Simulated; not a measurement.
# AlAg (P-6m2): convergence with wavefunction cutoff

Aim: find how far wavefunction cutoff must go before the results for AlAg settle, at r2SCAN. This setting moves, with any that are tied to it; all else stays.

All numbers are computed with an electronic-structure code; they aren't measurements. Logs are shortened: lines on timing, memory, paths and dates and some standing lists are left out, and cuts for length are marked.

### Step 1. The structure

Symmetry: P-6m2, No. 187, hexagonal system. Conventional cell: a = 2.926 Å, b = 2.926 Å, c = 4.428 Å, α = 90.00°, β = 90.00°, γ = 120.00°. Ag (site symmetry -6m2) has 6 Al at 2.78 Å and 6 Ag at 2.93 Å as nearest neighbours. Al (site symmetry -6m2) is surrounded by 6 Ag at 2.78 Å and 6 Al at 2.93 Å.

The cell comes from a database or a generator and needn't be the stable form of this composition.

### Step 2. With wavefunction cutoff 400 eV

Input file input.yaml:

```yaml
crystal:
  lattice:
    - [2.9263865524, 0.0, 0.0]
    - [-1.4631932762, 2.5343250957, 0.0]
    - [0.0, 0.0, 4.42760443]
  atoms:
    - { symbol: Ag, position: [0.6666666667, 0.3333333333, 0.0] }
    - { symbol: Al, position: [0.0, 0.0, 0.5] }
hamiltonian:
  xc: r2scan
  pseudopotentials: { kind: nc, source: spms }
kpoints:
  mp_grid: { grid: [9, 9, 5] }
scf:
  occupations: { method: fermi_dirac, width: 0.1 }
output:
  forces: true
  stress: true
  eigenvalues: true
basis:
  ecutwfc: "400 eV"
```

Potentials or basis: SPMS NC.

Run with:

```
$ dft run input.yaml --threads 2 --pin off --max-ram 5632MiB --backend cpu --events-out ev --progress --plain --runs-dir out
```

Output:

```text
Warning: basis.ecutwfc = 400 eV is below the records' recommended 598.650497411736 eV, and the density's cutoff is lower with it unless basis.ecutrho_ratio is high enough to keep the records' density cutoff: compare with a run at a higher cutoff
Warning: hamiltonian.xc reads the kinetic-energy density τ on the library's norm-conserving files, and those of Ag, Al were made for PBE. This build holds files of Ag, Al that were made for r²SCAN, which a deck under this functional can read where it names no table (hamiltonian.pseudopotentials.accuracy or source), types no xc_functional and has no exact exchange, max_exx_coeff or level of output.embedding that keeps them out. To compare such runs, type hamiltonian.pseudopotentials: {kind: paw, frozen_core: stored} on both or, where PAW refuses one, {kind: nc, accuracy: standard}
Warning: RAYON_NUM_THREADS=2 ignored (pool sized by the plan → 2); use --threads N
Engine: dft, aarch64-unknown-linux-gnu
Pseudopotentials: kind: nc
Pseudopotential: Ag, nc, valence charge 19, recommended cutoff 598.650497411736 eV (normal), Ag.nc.paw
Pseudopotential: Al, nc, valence charge 3, recommended cutoff 380.959407443832 eV (normal), Al.nc.paw
Functional definition: r2SCAN
  parameter k0 = 0.174
  parameter k1 = 0.065
  parameter a1 = 4.9479
  exchange = r2scan_x(k0 = k0, k1 = k1, a1 = a1)
  correlation = r2scan_c
Crystal: 2 atoms, lattice volume = 32.837 Å³
Basis set: ecut = 400 eV, 591 PW (Γ), exchange–correlation on 80×80×120 points (64 copies of the dense FFT grid, shifted against one another)
Bands: 15, of which v1, the nominal top of the filled ones, is band 11 counted from 1 (10 counted from 0)
Symmetry: 12 space group operations
Space group: P-6m2 (ITA 187), of the structure as read, at distance tolerance 3.2e-5 Å
k-points: 36 of 405 (time reversal used)
Non-local potential: Ag, projectors of the file, l = 0: 2, l = 1: 2, l = 2: 2
Non-local potential: Al, projectors of the file, l = 0: 2, l = 1: 2, l = 2: 2
Initial density: superposition of atomic densities (chi_scale 0.1, normalization cell, long waves kept (reshape's long-wave potential 0.00 eV rms))
Initial wavefunctions: pseudopotential atomic-orbital guess
Functional: x = r2scan, c = r2scan; τ floored in thin density (d = 2e-4 eV/Å³)
SCF iter   1: F=—  HF=-4142.274673 eV  |F-HF|=—  |Δ(HF+E_count)|=         —  Δρ=7.89e-2  dr2=3.14e0  dr2_τ=1.69e0  ethr=3.10e-3  ⟨swp⟩=6.5  Hψ=3031  notcnv=0
preconditioner: auto → none  [insulator: Δε(μ)=0.445 eV  Ē_g=9.857 eV  σ=0.100 eV  W_gap=0.75  n_scr=8 (ndim 8)  ℏωp=24.2 eV  f_vac=0.000  D(μ)=0.31/eV (n_scr^D=0)  ε∞_Penn≈7.1]
SCF iter   2: F=—  HF=-4141.850758 eV  |F-HF|=—  |Δ(HF+E_count)|=   4.24e-1  Δρ=4.82e-2  dr2=1.19e0  dr2_τ=2.31e0  ethr=3.10e-3  ⟨swp⟩=4.3  Hψ=1699  notcnv=0
SCF iter   3: F=—  HF=-4141.507259 eV  |F-HF|=—  |Δ(HF+E_count)|=   3.43e-1  Δρ=1.12e-2  dr2=2.75e-2  dr2_τ=1.13e-2  ethr=3.10e-3  ⟨swp⟩=2.8  Hψ=1172  notcnv=0
SCF iter   4: F=—  HF=-4141.517154 eV  |F-HF|=—  |Δ(HF+E_count)|=   9.89e-3  Δρ=4.51e-3  dr2=9.93e-3  dr2_τ=7.45e-3  ethr=1.25e-4  ⟨swp⟩=2.6  Hψ=1323  notcnv=0
SCF iter   5: F=—  HF=-4141.514682 eV  |F-HF|=—  |Δ(HF+E_count)|=   2.47e-3  Δρ=1.02e-3  dr2=6.01e-4  dr2_τ=1.10e-4  ethr=4.51e-5  ⟨swp⟩=2.3  Hψ=754  notcnv=0
SCF iter   6: F=—  HF=-4141.514549 eV  |F-HF|=—  |Δ(HF+E_count)|=   1.33e-4  Δρ=1.84e-4  dr2=2.15e-5  dr2_τ=1.08e-5  ethr=2.73e-6  ⟨swp⟩=2.4  Hψ=893  notcnv=0
SCF iter   7: F=—  HF=-4141.514541 eV  |F-HF|=—  |Δ(HF+E_count)|=   7.89e-6  Δρ=2.02e-5  dr2=7.88e-8  dr2_τ=6.45e-8  ethr=4.55e-10  ⟨swp⟩=7.4  Hψ=3594  notcnv=0
SCF iter   8: F=-4141.514541 eV  HF=-4141.514541 eV  |F-HF|=4.90e-8  |Δ(HF+E_count)|=   1.72e-8  Δρ=1.12e-5  dr2=5.55e-8  dr2_τ=4.50e-8  ethr=3.58e-10  ⟨swp⟩=3.0  Hψ=2283  notcnv=0
SCF 1 converged in 8 iterations: F = -4141.514541 eV  dr2 = 5.55e-8
SCF converged after 8 iterations
Free energy (F): -4141.514541 eV
Harris-Foulkes:  -4141.514541 eV  (|F-HF|=4.90e-8)
Internal energy: -4141.502423 eV  (E = F + TS)
E sigma→0 (E₀):  -4141.508482 eV
Entropy (-TS):   -0.012118 eV (-6.059 meV/atom)
Fermi energy:    14.148480 eV
--- Per-component energies (eV) ---
  E_band       = -315.783491
  E_kinetic    = 1290.297926
  E_local      = -3672.998472  (includes V_loc(G=0)·N_el)
  E_nonlocal   = -19.161428
  E_hartree    = 1326.528944
  E_xc         = -632.851379
  E_vxc        = -607.903769  (∫ρ·V_xc dr)
  E_vtau       = 40.907878  (kinetic-family band-sum trace: ∫τ·v_τ [+ j·A + Jᵃ·Aᵃ] dr)
  E_ewald      = -2433.318016
  E_smearing   = -0.012118  (= −TS)
  E_closure    = 0.000000  (closes the sum)
  Σ components = -4141.514541   (vs F -4141.514541, Δ=0.00e0)
--- Forces (eV/Å), atoms counted from 1 ---
  atom   1  Ag    -0.00000000     0.00000000     0.00000000
  atom   2  Al     0.00000000    -0.00000000     0.00000000
  max |Σ_I F_I| component: 4.16e-17 eV/Å
--- Stress (GPa, compression-positive) ---
        1.517353      -0.000000       0.000000
       -0.000000       1.517353       0.000000
        0.000000       0.000000      -2.192771
  P = ⅓ Tr σ = 0.2806 GPa (2.806 kbar)
--- Band table (eV; the first three rows and the last of 36) ---
  k-point 0: bands = ["-83.1805", "-44.9189", "-44.7590", "-44.7590", "2.9744", "6.8888", "8.1926", "8.1926", "9.0291", "9.0291", "11.0687", "14.3346", "25.8418", "25.8418", "26.8703"]
  k-point 1: bands = ["-83.1806", "-44.9218", "-44.7761", "-44.7761", "3.3127", "6.8138", "8.1710", "8.1710", "8.9865", "8.9865", "9.3919", "16.6201", "26.1561", "26.1561", "26.7951"]
  k-point 2: bands = ["-83.1805", "-44.9025", "-44.7715", "-44.7715", "4.1897", "6.2308", "7.9223", "8.1775", "8.1775", "8.9886", "8.9886", "20.1378", "25.1213", "26.3107", "26.3107"]
  k-point 35: bands = ["-83.1701", "-44.9117", "-44.8353", "-44.8342", "7.2478", "7.4436", "7.9694", "8.2871", "8.4675", "12.1509", "13.7334", "14.4243", "16.2833", "16.6654", "17.1702"]
```

It took 2.1 s on 2 threads of Arm Neoverse V1, shared host; peak memory 0.27 GiB.

Results:

```yaml
Free_energy: -4141.5145 eV
Pressure: 0.3 GPa
Band_gap_on_the_k_mesh: none (metal or under the smearing width)
```

### Step 3. With wavefunction cutoff 500 eV

input.yaml: that of step 2 with these lines changed.

```diff
@@ -20,2 +20,2 @@
 basis:
-  ecutwfc: "400 eV"
+  ecutwfc: "500 eV"
```

Potentials or basis: SPMS NC.

Run with:

```
$ dft run input.yaml --threads 2 --pin off --max-ram 5632MiB --backend cpu --events-out ev --progress --plain --runs-dir out
```

It took 2.3 s on 2 threads of Arm Neoverse V1, shared host; peak memory 0.31 GiB.

What came out:

- Free energy: -4142.8545 eV
- Pressure: -0.1 GPa
- Band gap on the k mesh: none (metal or under the smearing width)

### Step 4. With wavefunction cutoff 600 eV

input.yaml: that of step 3 with these lines changed.

```diff
@@ -20,2 +20,2 @@
 basis:
-  ecutwfc: "500 eV"
+  ecutwfc: "600 eV"
```

Run with:

```
$ dft run input.yaml --threads 2 --pin off --max-ram 5632MiB --backend cpu --events-out ev --progress --plain --runs-dir out
```

Wall time 3.5 s (2 threads of Arm Neoverse V1, shared host); peak memory 0.32 GiB.

What came out:

```yaml
Free_energy: -4142.9066 eV
Pressure: 0.0 GPa
Band_gap_on_the_k_mesh: none (metal or under the smearing width)
```

### Step 5. With wavefunction cutoff 700 eV

input.yaml: that of step 4 with these lines changed.

```diff
@@ -20,2 +20,2 @@
 basis:
-  ecutwfc: "600 eV"
+  ecutwfc: "700 eV"
```

Run with:

```
$ dft run input.yaml --threads 2 --pin off --max-ram 5632MiB --backend cpu --events-out ev --progress --plain --runs-dir out
```

It took 4.4 s on 2 threads of Arm Neoverse V1, shared host; peak memory 0.36 GiB.

Results:

```
Free energy            : -4142.9090 eV
Pressure               : 0.0 GPa
Band gap on the k mesh : none (metal or under the smearing width)
```

### Step 6. With wavefunction cutoff 850 eV

input.yaml: that of step 5 with these lines changed.

```diff
@@ -20,2 +20,2 @@
 basis:
-  ecutwfc: "700 eV"
+  ecutwfc: "850 eV"
```

Potentials or basis: SPMS NC.

Run with:

```
$ dft run input.yaml --threads 2 --pin off --max-ram 5632MiB --backend cpu --events-out ev --progress --plain --runs-dir out
```

Run time: 6.5 s. Hardware: 2 threads of Arm Neoverse V1, shared host; peak memory 0.41 GiB.

The run converged. Its results:

```yaml
Free_energy: -4142.9120 eV
Pressure: 0.0 GPa
Band_gap_on_the_k_mesh: none (metal or under the smearing width)
```

### Step 7. With wavefunction cutoff 1000 eV

input.yaml: that of step 6 with these lines changed.

```diff
@@ -20,2 +20,2 @@
 basis:
-  ecutwfc: "850 eV"
+  ecutwfc: "1000 eV"
```

Run with:

```
$ dft run input.yaml --threads 2 --pin off --max-ram 5632MiB --backend cpu --events-out ev --progress --plain --runs-dir out
```

Run time: 7.9 s. Hardware: 2 threads of Arm Neoverse V1, shared host; peak memory 0.46 GiB.

Results (log left out):

| Item | Value |
| --- | --- |
| Free energy | -4142.9130 eV |
| Pressure | 0.0 GPa |
| Band gap on the k mesh | none (metal or under the smearing width) |

### Step 8. With wavefunction cutoff 1200 eV

input.yaml: that of step 7 with these lines changed.

```diff
@@ -20,2 +20,2 @@
 basis:
-  ecutwfc: "1000 eV"
+  ecutwfc: "1200 eV"
```

Run with:

```
$ dft run input.yaml --threads 2 --pin off --max-ram 5632MiB --backend cpu --events-out ev --progress --plain --runs-dir out
```

It took 10 s on 2 threads of Arm Neoverse V1, shared host; peak memory 0.54 GiB.

It converged, with:

| Item | Value |
| --- | --- |
| Free energy | -4142.9135 eV |
| Pressure | 0.0 GPa |
| Band gap on the k mesh | none (metal or under the smearing width) |

### Step 9. With wavefunction cutoff 1400 eV

input.yaml: that of step 8 with these lines changed.

```diff
@@ -20,2 +20,2 @@
 basis:
-  ecutwfc: "1200 eV"
+  ecutwfc: "1400 eV"
```

Potentials or basis: SPMS NC.

Run with:

```
$ dft run input.yaml --threads 2 --pin off --max-ram 5632MiB --backend cpu --events-out ev --progress --plain --runs-dir out
```

It took 10 s on 2 threads of Arm Neoverse V1, shared host; peak memory 0.52 GiB.

Results (log left out):

| Property | Result |
| --- | --- |
| Free energy | -4142.9139 eV |
| Pressure | 0.0 GPa |
| Band gap on the k mesh | none (metal or under the smearing width) |

### Step 10. With wavefunction cutoff 1700 eV

input.yaml: that of step 9 with these lines changed.

```diff
@@ -20,2 +20,2 @@
 basis:
-  ecutwfc: "1400 eV"
+  ecutwfc: "1700 eV"
```

Run with:

```
$ dft run input.yaml --threads 2 --pin off --max-ram 5632MiB --backend cpu --events-out ev --progress --plain --runs-dir out
```

Run time: 12 s. Hardware: 2 threads of Arm Neoverse V1, shared host; peak memory 0.61 GiB.

The run converged. Its results:

- Free energy: -4142.9141 eV
- Pressure: 0.0 GPa
- Band gap on the k mesh: none (metal or under the smearing width)

### Step 11. Result

```
wavefunction cutoff  energy less the tightest run, at zero smearing (meV/atom)  pressure (GPa)  SCF cycles  CPU time (s)  peak memory (GiB)
             400 eV                                                     699.78            0.28           8           4.1               0.27
             500 eV                                                      29.83           -0.06           7           4.5               0.31
             600 eV                                                       3.74            0.00           8           6.8               0.32
             700 eV                                                       2.59            0.01           8           8.6               0.36
             850 eV                                                       1.09            0.01           8            13               0.41
            1000 eV                                                       0.54            0.00           8            16               0.46
            1200 eV                                                       0.33            0.00           8            20               0.54
            1400 eV                                                       0.10            0.00           8            20               0.52
            1700 eV                                                       0.00            0.00           8            24               0.61
```

Against the tightest run, the energy stays within 1 meV/atom from 1000 eV on; the pressure stays within 0.1 GPa from 500 eV on. The tightest run that finished is the yardstick and may itself not be fully converged.

Caveats: the meta-GGA runs on potentials made for a GGA; the potentials were made for another functional, which shifts forces and pressure.
